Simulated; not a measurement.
# SnTe: a two-dimensional strain map

Aim: for SnTe, map the energy over biaxial and axial strain.

Program: an electronic-structure code. Level of theory: DFT PBE, scalar-relativistic, plane waves, PAW. These are calculated values, not measurements.

### Step 1. The starting structure

Symmetry: F-43m, No. 216, cubic system. Conventional cell: a = 7.222 Å, b = 7.222 Å, c = 7.222 Å, α = 90.00°, β = 90.00°, γ = 90.00°. Around Sn (site symmetry -43m) lie 4 Te at 3.13 Å. Te (site symmetry -43m) is surrounded by 4 Sn at 3.13 Å.

As a file:

```
CELL_PARAMETERS angstrom
0.00000 3.61115 3.61115
3.61115 0.00000 3.61115
3.61115 3.61115 0.00000
ATOMIC_POSITIONS crystal
Sn 0.00000 0.00000 0.00000
Te 0.75000 0.75000 0.75000
```

It goes back to an entry of the Materials Project, which need not be the stable form.

This cell was relaxed beforehand with the same method: volume 47.09 Å³/atom, gap on the mesh 0.09 eV.

### Step 2. Zero of the scan

File input.yaml:

```yaml
crystal:
  lattice:
    - [0.0, 3.611146, 3.611146]
    - [3.611146, 0.0, 3.611146]
    - [3.611146, 3.611146, 0.0]
  atoms:
    - { symbol: Sn, position: [0.0, 0.0, 0.0] }
    - { symbol: Te, position: [0.75, 0.75, 0.75] }
basis:
  ecutwfc: 420
kpoints:
  mp_grid: { grid: [8, 8, 8] }
hamiltonian:
  xc: pbe
scf:
  occupations: { method: gaussian, width: 0.03 }
output:
  forces: true
  stress: true
  eigenvalues: true
```

The program printed:

```text
Warning: RAYON_NUM_THREADS=1 ignored (pool sized by the plan → 1); use --threads N
Engine: dft, aarch64-unknown-linux-gnu
Pseudopotentials: kind: paw
Pseudopotential: Sn, paw, valence charge 14, recommended cutoff 420 eV (normal), Sn.paw
Pseudopotential: Te, paw, valence charge 16, recommended cutoff 420 eV (normal), Te.paw
Functional definition: PBE
  parameter kappa = 0.804
  parameter beta = 0.06672455060314922
  exchange = pbe_x(kappa = kappa, mu = beta*pi^2/3)
  correlation = pbe_c(beta = beta)
Crystal: 2 atoms, lattice volume = 94.181 Å³
Basis set: ecut = 420 eV, 1837 PW (Γ), exchange–correlation on 72×72×72 points (8 copies of the dense FFT grid, shifted against one another)
Bands: 19, of which v1, the nominal top of the filled ones, is band 15 counted from 1 (14 counted from 0)
Symmetry: 24 space group operations
Space group: F-43m (ITA 216), of the structure as read, at distance tolerance 4.5e-5 Å
k-points: 29 of 512 (time reversal used)
Non-local potential: Sn, projectors of the file, l = 0: 2, l = 1: 2, l = 2: 2, l = 3: 2
Non-local potential: Te, projectors of the file, l = 0: 2, l = 1: 2, l = 2: 2, l = 3: 2
PAW form: soft (Blöchl's): semilocal exchange-correlation on the pseudo side does not see the compensation charge
PAW one-centre angular grid: Sn, 590 points (default); XC on 64 Gauss nodes
PAW one-centre angular grid: Te, 590 points (default); XC on 64 Gauss nodes
Initial density: superposition of atomic densities (neutral atoms: chi_scale 0, normalization atom), corrected by the library's trained network
Initial wavefunctions: pseudopotential atomic-orbital guess
Functional: x = pbe(κ = 0.804, μ = 0.2195149727645171), c = pbe(β = 0.06672455060314922)
SCF iter   1: F=—  HF=-13004.251415 eV  |F-HF|=—  |Δ(HF+E_count)|=         —  Δρ=2.50e-3  dr2=1.72e-2  ethr=1.77e-3  ⟨swp⟩=6.7  Hψ=2911  notcnv=0
preconditioner: auto → none  [insulator: Δε(μ)=0.146 eV  Ē_g=7.812 eV  σ=0.030 eV  W_gap=1.00  n_scr=14 (ndim 8)  ℏωp=12.1 eV  f_vac=0.195  D(μ)=0.00/eV (n_scr^D=0)  ε∞_Penn≈3.4]
SCF iter   2: F=—  HF=-13004.247190 eV  |F-HF|=—  |Δ(HF+E_count)|=   4.23e-3  Δρ=1.19e-3  dr2=2.98e-3  ethr=5.74e-5  ⟨swp⟩=3.9  Hψ=1419  notcnv=0
SCF iter   3: F=—  HF=-13004.246398 eV  |F-HF|=—  |Δ(HF+E_count)|=   7.91e-4  Δρ=4.97e-4  dr2=2.56e-4  ethr=9.93e-6  ⟨swp⟩=2.0  Hψ=803  notcnv=0
SCF iter   4: F=—  HF=-13004.246583 eV  |F-HF|=—  |Δ(HF+E_count)|=   1.85e-4  Δρ=1.71e-4  dr2=2.40e-5  ethr=8.52e-7  ⟨swp⟩=2.0  Hψ=1090  notcnv=0
SCF iter   5: F=—  HF=-13004.246575 eV  |F-HF|=—  |Δ(HF+E_count)|=   8.44e-6  Δρ=6.71e-5  dr2=2.37e-6  ethr=8.00e-8  ⟨swp⟩=2.0  Hψ=850  notcnv=0
SCF iter   6: F=—  HF=-13004.246576 eV  |F-HF|=—  |Δ(HF+E_count)|=   1.24e-6  Δρ=3.58e-5  dr2=8.60e-7  ethr=7.91e-9  ⟨swp⟩=2.0  Hψ=987  notcnv=0
SCF iter   7: F=-13004.246575 eV  HF=-13004.246576 eV  |F-HF|=8.41e-8  |Δ(HF+E_count)|=   5.60e-7  Δρ=1.01e-5  dr2=6.68e-8  ethr=3.33e-10  ⟨swp⟩=4.0  Hψ=2380  notcnv=0
SCF 1 converged in 7 iterations: F = -13004.246575 eV  dr2 = 6.68e-8
SCF converged after 7 iterations
Free energy (F): -13004.246575 eV
Harris-Foulkes:  -13004.246576 eV  (|F-HF|=8.41e-8)
Internal energy: -13004.246548 eV  (E = F + TS)
E sigma→0 (E₀):  -13004.246562 eV
Entropy (-TS):   -0.000028 eV (-0.014 meV/atom)
Fermi energy:    5.074971 eV
--- Per-component energies (eV) ---
  E_band       = -483.548001
  E_kinetic    = 364.096531
  E_local      = -3023.225323  (includes V_loc(G=0)·N_el)
  E_nonlocal   = -343.323724
  E_hartree    = 1723.256284
  E_xc         = -506.541786
  E_vxc        = -199.083513  (∫ρ·V_xc dr)
  E_paw        = -8794.448371  (= ΣΔE_a)
  E_vpaw       = -728.537992  (= ΣTr[D̂ρ^β])
  E_aug_tail   = -0.000211  (compensation charges beyond the density's cutoff)
  E_ewald      = -2424.059948
  E_smearing   = -0.000028  (= −TS)
  E_closure    = 0.000000  (closes the sum)
  Σ components = -13004.246575   (vs F -13004.246575, Δ=0.00e0)
--- Forces (eV/Å), atoms counted from 1 ---
  atom   1  Sn     0.00000000    -0.00000000    -0.00000000
  atom   2  Te    -0.00000000    -0.00000000     0.00000000
  max |Σ_I F_I| component: 5.83e-16 eV/Å
--- Stress (GPa, compression-positive) ---
       -0.043767       0.000000      -0.000000
       -0.000000      -0.043767       0.000000
       -0.000000       0.000000      -0.043767
  P = ⅓ Tr σ = -0.0438 GPa (-0.438 kbar)
--- Band table (eV; the first three rows and the last of 29) ---
  k-point 0: bands = ["-31.6317", "-31.6317", "-31.6317", "-31.6296", "-31.6296", "-16.8169", "-16.8169", "-16.8169", "-16.8084", "-16.8084", "-6.5335", "-0.1897", "3.0627", "3.0627", "3.0627", "6.0051", "6.0051", "6.0051", "9.1238"]
  k-point 1: bands = ["-31.6317", "-31.6317", "-31.6317", "-31.6296", "-31.6296", "-16.8171", "-16.8167", "-16.8167", "-16.8084", "-16.8084", "-6.4675", "-0.5079", "2.9651", "2.9651", "3.1437", "6.1285", "6.1682", "6.1682", "9.6031"]
  k-point 2: bands = ["-31.6317", "-31.6317", "-31.6317", "-31.6296", "-31.6296", "-16.8175", "-16.8162", "-16.8162", "-16.8084", "-16.8084", "-6.2932", "-1.1713", "2.7634", "2.7634", "3.1391", "6.4984", "6.4984", "6.7448", "10.3764"]
  k-point 28: bands = ["-31.6317", "-31.6317", "-31.6316", "-31.6296", "-31.6295", "-16.8192", "-16.8151", "-16.8140", "-16.8088", "-16.8081", "-5.7727", "-2.3477", "1.6154", "1.7045", "5.0265", "6.3424", "7.2420", "8.1158", "10.3118"]
```

Run time: 4 s. Hardware: 1 thread of an Arm CPU, shared host; peak memory 0.37 GiB.

The reference gives a free energy of -13004.2466 eV, pressure -0.04 GPa, largest force 0.000 eV/Å and gap on the mesh 0.09 eV.

### Step 3. Next: a two-dimensional strain map

The cell is strained by p along both x and y and by q along z, with fractional coordinates fixed.

### Step 4. Point p = -0.080, q = -0.080

input.yaml: that of step 2 with these lines changed.

```diff
@@ -2,5 +2,5 @@
   lattice:
-    - [0.0, 3.611146, 3.611146]
-    - [3.611146, 0.0, 3.611146]
-    - [3.611146, 3.611146, 0.0]
+    - [0.0, 3.32225432, 3.32225432]
+    - [3.32225432, 0.0, 3.32225432]
+    - [3.32225432, 3.32225432, 0.0]
   atoms:
```

The program printed:

```text
Warning: RAYON_NUM_THREADS=1 ignored (pool sized by the plan → 1); use --threads N
[... 9 set-up lines as earlier in the session ...]
Crystal: 2 atoms, lattice volume = 73.338 Å³
Basis set: ecut = 420 eV, 1459 PW (Γ), exchange–correlation on 64×64×64 points (8 copies of the dense FFT grid, shifted against one another)
Bands: 19, of which v1, the nominal top of the filled ones, is band 15 counted from 1 (14 counted from 0)
[... 1 set-up line as earlier in the session ...]
Space group: F-43m (ITA 216), of the structure as read, at distance tolerance 4.2e-5 Å
k-points: 29 of 512 (time reversal used)
[... 8 set-up lines as earlier in the session ...]
SCF iter   1: F=—  HF=-13003.745018 eV  |F-HF|=—  |Δ(HF+E_count)|=         —  Δρ=1.98e-3  dr2=5.75e-3  ethr=1.77e-3  ⟨swp⟩=6.4  Hψ=2991  notcnv=0
preconditioner: auto → LDOS  [insulator: Δε(μ)=0.157 eV  Ē_g=8.690 eV  σ=0.030 eV  W_gap=0.94  n_scr=14 (ndim 8)  ℏωp=13.7 eV  f_vac=0.108  D(μ)=1.10/eV (n_scr^D=8)  ε∞_Penn≈3.5  β→1.0]
SCF iter   2: F=—  HF=-13003.743418 eV  |F-HF|=—  |Δ(HF+E_count)|=   1.60e-3  Δρ=1.06e-3  dr2=6.56e-4  ethr=1.92e-5  ⟨swp⟩=2.2  Hψ=1320  notcnv=0  defer=1
SCF iter   3: F=—  HF=-13003.743088 eV  |F-HF|=—  |Δ(HF+E_count)|=   3.29e-4  Δρ=5.28e-4  dr2=1.58e-4  ethr=2.19e-6  ⟨swp⟩=2.0  Hψ=1092  notcnv=0  defer=1
SCF iter   4: F=—  HF=-13003.743017 eV  |F-HF|=—  |Δ(HF+E_count)|=   7.16e-5  Δρ=2.06e-4  dr2=2.91e-5  ethr=5.28e-7  ⟨swp⟩=2.0  Hψ=695  notcnv=0  defer=1
SCF iter   5: F=—  HF=-13003.742999 eV  |F-HF|=—  |Δ(HF+E_count)|=   1.74e-5  Δρ=6.38e-5  dr2=2.34e-6  ethr=9.68e-8  ⟨swp⟩=2.0  Hψ=985  notcnv=0  defer=1
SCF iter   6: F=-13003.742998 eV  HF=-13003.742998 eV  |F-HF|=7.93e-8  |Δ(HF+E_count)|=   1.45e-6  Δρ=1.05e-5  dr2=7.12e-8  ethr=3.33e-10  ⟨swp⟩=4.4  Hψ=2529  notcnv=0
SCF 1 converged in 6 iterations: F = -13003.742998 eV  dr2 = 7.12e-8
SCF converged after 6 iterations
Free energy (F): -13003.742998 eV
Harris-Foulkes:  -13003.742998 eV  (|F-HF|=7.93e-8)
Internal energy: -13003.742503 eV  (E = F + TS)
E sigma→0 (E₀):  -13003.742750 eV
Entropy (-TS):   -0.000495 eV (-0.247 meV/atom)
Fermi energy:    7.813147 eV
--- Per-component energies (eV) ---
  E_band       = -411.774942
  E_kinetic    = 369.581720
  E_local      = -2676.539016  (includes V_loc(G=0)·N_el)
  E_nonlocal   = -342.821014
  E_hartree    = 1584.778553
  E_xc         = -509.071444
  E_vxc        = -202.572974  (∫ρ·V_xc dr)
  E_paw        = -8794.823383  (= ΣΔE_a)
  E_vpaw       = -728.962329  (= ΣTr[D̂ρ^β])
  E_aug_tail   = -0.000148  (compensation charges beyond the density's cutoff)
  E_ewald      = -2634.847769
  E_smearing   = -0.000495  (= −TS)
  E_closure    = -0.000000  (closes the sum)
  Σ components = -13003.742998   (vs F -13003.742998, Δ=0.00e0)
--- Forces (eV/Å), atoms counted from 1 ---
  atom   1  Sn     0.00000000    -0.00000000     0.00000000
  atom   2  Te    -0.00000000     0.00000000     0.00000000
  max |Σ_I F_I| component: 6.57e-16 eV/Å
--- Stress (GPa, compression-positive) ---
        9.600180      -0.000000      -0.000000
        0.000000       9.600180       0.000000
       -0.000000       0.000000       9.600180
  P = ⅓ Tr σ = 9.6002 GPa (96.002 kbar)
--- Band table (eV; the first three rows and the last of 29) ---
  k-point 0: bands = ["-29.4035", "-29.4035", "-29.4035", "-29.3956", "-29.3956", "-14.0343", "-14.0343", "-14.0343", "-14.0023", "-14.0023", "-5.1376", "3.5475", "5.3619", "5.3619", "5.3619", "8.6890", "8.6890", "8.6890", "11.9499"]
  k-point 1: bands = ["-29.4034", "-29.4034", "-29.4034", "-29.3955", "-29.3955", "-14.0352", "-14.0335", "-14.0335", "-14.0023", "-14.0023", "-5.0341", "2.7496", "5.2201", "5.2201", "5.7526", "8.9040", "8.9134", "8.9134", "12.5695"]
  k-point 2: bands = ["-29.4034", "-29.4033", "-29.4033", "-29.3955", "-29.3955", "-14.0373", "-14.0317", "-14.0317", "-14.0023", "-14.0023", "-4.7519", "1.4827", "4.9361", "4.9361", "5.8699", "9.3331", "9.3331", "9.9015", "13.3094"]
  k-point 28: bands = ["-29.4034", "-29.4033", "-29.4030", "-29.3955", "-29.3953", "-14.0445", "-14.0276", "-14.0242", "-14.0040", "-14.0014", "-3.8179", "-0.3558", "3.2946", "3.4141", "8.3482", "9.5472", "9.9576", "11.0075", "13.9251"]
```

Wall time 3.1 s (1 thread of an Arm CPU, shared host); peak memory 0.35 GiB.

### Step 5. Point p = -0.080, q = -0.040

input.yaml: that of step 4 with these lines changed.

```diff
@@ -2,4 +2,4 @@
   lattice:
-    - [0.0, 3.32225432, 3.32225432]
-    - [3.32225432, 0.0, 3.32225432]
+    - [0.0, 3.32225432, 3.46670016]
+    - [3.32225432, 0.0, 3.46670016]
     - [3.32225432, 3.32225432, 0.0]
```

The program printed:

```text
Warning: RAYON_NUM_THREADS=1 ignored (pool sized by the plan → 1); use --threads N
[... 9 set-up lines as earlier in the session ...]
Crystal: 2 atoms, lattice volume = 76.527 Å³
Basis set: ecut = 420 eV, 1483 PW (Γ), exchange–correlation on 72×72×64 points (8 copies of the dense FFT grid, shifted against one another)
Bands: 19, of which v1, the nominal top of the filled ones, is band 15 counted from 1 (14 counted from 0)
Symmetry: 8 space group operations
Space group: I-4m2 (ITA 119), of the structure as read, at distance tolerance 4.2e-5 Å
k-points: 59 of 512 (time reversal used)
[... 8 set-up lines as earlier in the session ...]
SCF iter   1: F=—  HF=-13003.918345 eV  |F-HF|=—  |Δ(HF+E_count)|=         —  Δρ=2.00e-3  dr2=6.53e-3  ethr=1.77e-3  ⟨swp⟩=6.4  Hψ=6084  notcnv=0
preconditioner: auto → none  [insulator: Δε(μ)=0.097 eV  Ē_g=8.525 eV  σ=0.030 eV  W_gap=0.82  n_scr=14 (ndim 8)  ℏωp=13.4 eV  f_vac=0.123  D(μ)=0.82/eV (n_scr^D=0)  ε∞_Penn≈3.5]
SCF iter   2: F=—  HF=-13003.916130 eV  |F-HF|=—  |Δ(HF+E_count)|=   2.21e-3  Δρ=8.37e-4  dr2=4.64e-4  ethr=2.18e-5  ⟨swp⟩=2.6  Hψ=2675  notcnv=0  defer=2
SCF iter   3: F=—  HF=-13003.916113 eV  |F-HF|=—  |Δ(HF+E_count)|=   1.68e-5  Δρ=4.24e-4  dr2=8.59e-5  ethr=1.55e-6  ⟨swp⟩=2.0  Hψ=1950  notcnv=0  defer=2
SCF iter   4: F=—  HF=-13003.916204 eV  |F-HF|=—  |Δ(HF+E_count)|=   9.11e-5  Δρ=1.02e-4  dr2=9.85e-6  ethr=2.86e-7  ⟨swp⟩=2.0  Hψ=1760  notcnv=0  defer=2
SCF iter   5: F=—  HF=-13003.916204 eV  |F-HF|=—  |Δ(HF+E_count)|=   7.59e-8  Δρ=4.07e-5  dr2=8.32e-7  ethr=3.28e-8  ⟨swp⟩=2.0  Hψ=1711  notcnv=0  defer=2
SCF iter   6: F=—  HF=-13003.916205 eV  |F-HF|=—  |Δ(HF+E_count)|=   6.84e-7  Δρ=2.21e-5  dr2=2.74e-7  ethr=3.33e-10  ⟨swp⟩=8.1  Hψ=6337  notcnv=0
SCF iter   7: F=-13003.916205 eV  HF=-13003.916205 eV  |F-HF|=2.86e-8  |Δ(HF+E_count)|=   1.81e-7  Δρ=6.49e-6  dr2=2.27e-8  ethr=3.33e-10  ⟨swp⟩=5.0  Hψ=3985  notcnv=0
SCF 1 converged in 7 iterations: F = -13003.916205 eV  dr2 = 2.27e-8
SCF converged after 7 iterations
Free energy (F): -13003.916205 eV
Harris-Foulkes:  -13003.916205 eV  (|F-HF|=2.86e-8)
Internal energy: -13003.915839 eV  (E = F + TS)
E sigma→0 (E₀):  -13003.916022 eV
Entropy (-TS):   -0.000366 eV (-0.183 meV/atom)
Fermi energy:    7.354820 eV
--- Per-component energies (eV) ---
  E_band       = -424.977570
  E_kinetic    = 368.479284
  E_local      = -2735.628572  (includes V_loc(G=0)·N_el)
  E_nonlocal   = -342.932033
  E_hartree    = 1607.932825
  E_xc         = -508.584904
  E_vxc        = -201.902854  (∫ρ·V_xc dr)
  E_paw        = -8794.738414  (= ΣΔE_a)
  E_vpaw       = -728.868019  (= ΣTr[D̂ρ^β])
  E_aug_tail   = -0.000197  (compensation charges beyond the density's cutoff)
  E_ewald      = -2598.443828
  E_smearing   = -0.000366  (= −TS)
  E_closure    = 0.000000  (closes the sum)
  Σ components = -13003.916205   (vs F -13003.916205, Δ=0.00e0)
--- Forces (eV/Å), atoms counted from 1 ---
  atom   1  Sn     0.00000000     0.00000000    -0.00000000
  atom   2  Te    -0.00000000    -0.00000000     0.00000000
  max |Σ_I F_I| component: 3.61e-16 eV/Å
--- Stress (GPa, compression-positive) ---
        6.995991      -0.000000       0.000000
        0.000000       6.995991       0.000000
       -0.000000       0.000000       7.726834
  P = ⅓ Tr σ = 7.2396 GPa (72.396 kbar)
--- Band table (eV; the first three rows and the last of 59) ---
  k-point 0: bands = ["-29.8216", "-29.8216", "-29.8177", "-29.8136", "-29.8071", "-14.5338", "-14.5338", "-14.5337", "-14.5083", "-14.5068", "-5.3894", "2.8324", "4.7838", "4.9921", "4.9921", "8.1602", "8.1602", "8.2795", "11.4256"]
  k-point 1: bands = ["-29.8216", "-29.8215", "-29.8176", "-29.8136", "-29.8071", "-14.5345", "-14.5332", "-14.5330", "-14.5082", "-14.5069", "-5.2930", "2.1545", "4.7057", "4.8675", "5.2388", "8.3088", "8.3761", "8.5274", "12.0184"]
  k-point 2: bands = ["-29.8215", "-29.8215", "-29.8176", "-29.8135", "-29.8071", "-14.5362", "-14.5318", "-14.5315", "-14.5080", "-14.5070", "-5.0316", "1.0077", "4.4294", "4.6173", "5.3309", "8.7814", "8.8036", "9.3450", "12.7287"]
  k-point 58: bands = ["-29.8213", "-29.8213", "-29.8177", "-29.8138", "-29.8069", "-14.5434", "-14.5259", "-14.5259", "-14.5102", "-14.5054", "-4.2322", "-0.8417", "3.4766", "3.4766", "6.7017", "7.1687", "12.0397", "12.0397", "13.0375"]
```

Wall time 7.9 s (1 thread of an Arm CPU, shared host); peak memory 0.39 GiB.

### Step 6. At p = -0.080, q = 0.000

input.yaml: that of step 5 with these lines changed.

```diff
@@ -2,4 +2,4 @@
   lattice:
-    - [0.0, 3.32225432, 3.46670016]
-    - [3.32225432, 0.0, 3.46670016]
+    - [0.0, 3.32225432, 3.611146]
+    - [3.32225432, 0.0, 3.611146]
     - [3.32225432, 3.32225432, 0.0]
```

The program printed:

```text
[... 32 lines left out ...]
SCF 1 converged in 6 iterations: F = -13004.051144 eV  dr2 = 7.24e-8
SCF converged after 6 iterations
Free energy (F): -13004.051144 eV
Harris-Foulkes:  -13004.051144 eV  (|F-HF|=7.39e-8)
Internal energy: -13004.050466 eV  (E = F + TS)
E sigma→0 (E₀):  -13004.050805 eV
Entropy (-TS):   -0.000678 eV (-0.339 meV/atom)
Fermi energy:    6.906348 eV
--- Per-component energies (eV) ---
  E_band       = -437.254161
  E_kinetic    = 367.422629
  E_local      = -2789.125077  (includes V_loc(G=0)·N_el)
  E_nonlocal   = -343.027096
  E_hartree    = 1628.774364
  E_xc         = -508.103281
  E_vxc        = -201.242945  (∫ρ·V_xc dr)
  E_paw        = -8794.687659  (= ΣΔE_a)
  E_vpaw       = -728.823924  (= ΣTr[D̂ρ^β])
  E_aug_tail   = -0.000179  (compensation charges beyond the density's cutoff)
  E_ewald      = -2565.304167
  E_smearing   = -0.000678  (= −TS)
  E_closure    = 0.000000  (closes the sum)
  Σ components = -13004.051144   (vs F -13004.051144, Δ=0.00e0)
--- Forces (eV/Å), atoms counted from 1 ---
  atom   1  Sn     0.00000000    -0.00000000     0.00000000
  atom   2  Te    -0.00000000     0.00000000    -0.00000000
  max |Σ_I F_I| component: 3.61e-16 eV/Å
--- Stress (GPa, compression-positive) ---
        4.814959       0.000000       0.000000
        0.000000       4.814959       0.000000
        0.000000       0.000000       5.888836
  P = ⅓ Tr σ = 5.1729 GPa (51.729 kbar)
--- Band table (eV; the first three rows and the last of 59) ---
  k-point 0: bands = ["-30.2062", "-30.2059", "-30.2059", "-30.1892", "-30.1840", "-15.0095", "-15.0093", "-15.0093", "-14.9894", "-14.9871", "-5.6160", "2.1578", "4.2521", "4.6621", "4.6621", "7.6810", "7.6810", "7.9181", "10.9465"]
  k-point 1: bands = ["-30.2062", "-30.2059", "-30.2059", "-30.1891", "-30.1839", "-15.0099", "-15.0088", "-15.0088", "-14.9893", "-14.9872", "-5.5261", "1.5838", "4.2220", "4.5530", "4.7951", "7.7645", "7.8871", "8.1846", "11.5120"]
  k-point 2: bands = ["-30.2061", "-30.2059", "-30.2059", "-30.1891", "-30.1839", "-15.0113", "-15.0077", "-15.0075", "-14.9890", "-14.9874", "-5.2838", "0.5566", "3.9702", "4.3331", "4.8399", "8.2187", "8.3131", "8.8934", "12.1548"]
  k-point 58: bands = ["-30.2062", "-30.2057", "-30.2057", "-30.1893", "-30.1838", "-15.0163", "-15.0032", "-15.0032", "-14.9904", "-14.9862", "-4.5929", "-1.2356", "3.2805", "3.2805", "6.3773", "6.8632", "11.2977", "11.2977", "12.2749"]
```

It took 6.9 s on 1 thread of an Arm CPU, shared host; peak memory 0.4 GiB.

### Step 7. Point p = -0.080, q = 0.040

input.yaml: that of step 6 with these lines changed.

```diff
@@ -2,4 +2,4 @@
   lattice:
-    - [0.0, 3.32225432, 3.611146]
-    - [3.32225432, 0.0, 3.611146]
+    - [0.0, 3.32225432, 3.75559184]
+    - [3.32225432, 0.0, 3.75559184]
     - [3.32225432, 3.32225432, 0.0]
```

The program printed:

```text
[... 32 lines left out ...]
SCF 1 converged in 6 iterations: F = -13004.149502 eV  dr2 = 9.96e-8
SCF converged after 6 iterations
Free energy (F): -13004.149502 eV
Harris-Foulkes:  -13004.149502 eV  (|F-HF|=1.14e-8)
Internal energy: -13004.148615 eV  (E = F + TS)
E sigma→0 (E₀):  -13004.149058 eV
Entropy (-TS):   -0.000887 eV (-0.444 meV/atom)
Fermi energy:    6.463080 eV
--- Per-component energies (eV) ---
  E_band       = -448.906967
  E_kinetic    = 366.363072
  E_local      = -2837.455358  (includes V_loc(G=0)·N_el)
  E_nonlocal   = -343.111727
  E_hartree    = 1647.365358
  E_xc         = -507.582001
  E_vxc        = -200.541088  (∫ρ·V_xc dr)
  E_paw        = -8794.710619  (= ΣΔE_a)
  E_vpaw       = -728.892980  (= ΣTr[D̂ρ^β])
  E_aug_tail   = -0.000194  (compensation charges beyond the density's cutoff)
  E_ewald      = -2535.017146
  E_smearing   = -0.000887  (= −TS)
  E_closure    = -0.000000  (closes the sum)
  Σ components = -13004.149502   (vs F -13004.149502, Δ=0.00e0)
--- Forces (eV/Å), atoms counted from 1 ---
  atom   1  Sn     0.00000000     0.00000000    -0.00000000
  atom   2  Te    -0.00000000     0.00000000     0.00000000
  max |Σ_I F_I| component: 3.89e-16 eV/Å
--- Stress (GPa, compression-positive) ---
        2.940880       0.000000       0.000000
       -0.000000       2.940880       0.000000
        0.000000       0.000000       3.979095
  P = ⅓ Tr σ = 3.2870 GPa (32.870 kbar)
--- Band table (eV; the first three rows and the last of 59) ---
  k-point 0: bands = ["-30.5793", "-30.5752", "-30.5752", "-30.5499", "-30.5457", "-15.4636", "-15.4618", "-15.4618", "-15.4465", "-15.4452", "-5.8291", "1.5178", "3.7578", "4.3594", "4.3594", "7.2422", "7.2422", "7.5944", "10.5012"]
  k-point 1: bands = ["-30.5793", "-30.5752", "-30.5752", "-30.5499", "-30.5457", "-15.4634", "-15.4621", "-15.4615", "-15.4464", "-15.4453", "-5.7455", "1.0334", "3.7617", "4.2643", "4.4058", "7.2654", "7.4377", "7.8720", "11.0390"]
  k-point 2: bands = ["-30.5793", "-30.5752", "-30.5752", "-30.5498", "-30.5457", "-15.4639", "-15.4615", "-15.4606", "-15.4460", "-15.4456", "-5.5211", "0.1226", "3.5474", "4.0720", "4.3894", "7.6673", "7.8554", "8.5035", "11.6276"]
  k-point 58: bands = ["-30.5793", "-30.5750", "-30.5750", "-30.5500", "-30.5455", "-15.4684", "-15.4573", "-15.4573", "-15.4469", "-15.4446", "-4.9263", "-1.5961", "3.0997", "3.0997", "6.0551", "6.5730", "10.5942", "10.5942", "11.5779"]
```

It took 7.2 s on 1 thread of an Arm CPU, shared host; peak memory 0.4 GiB.

(Part 1 of 2 ends here.)
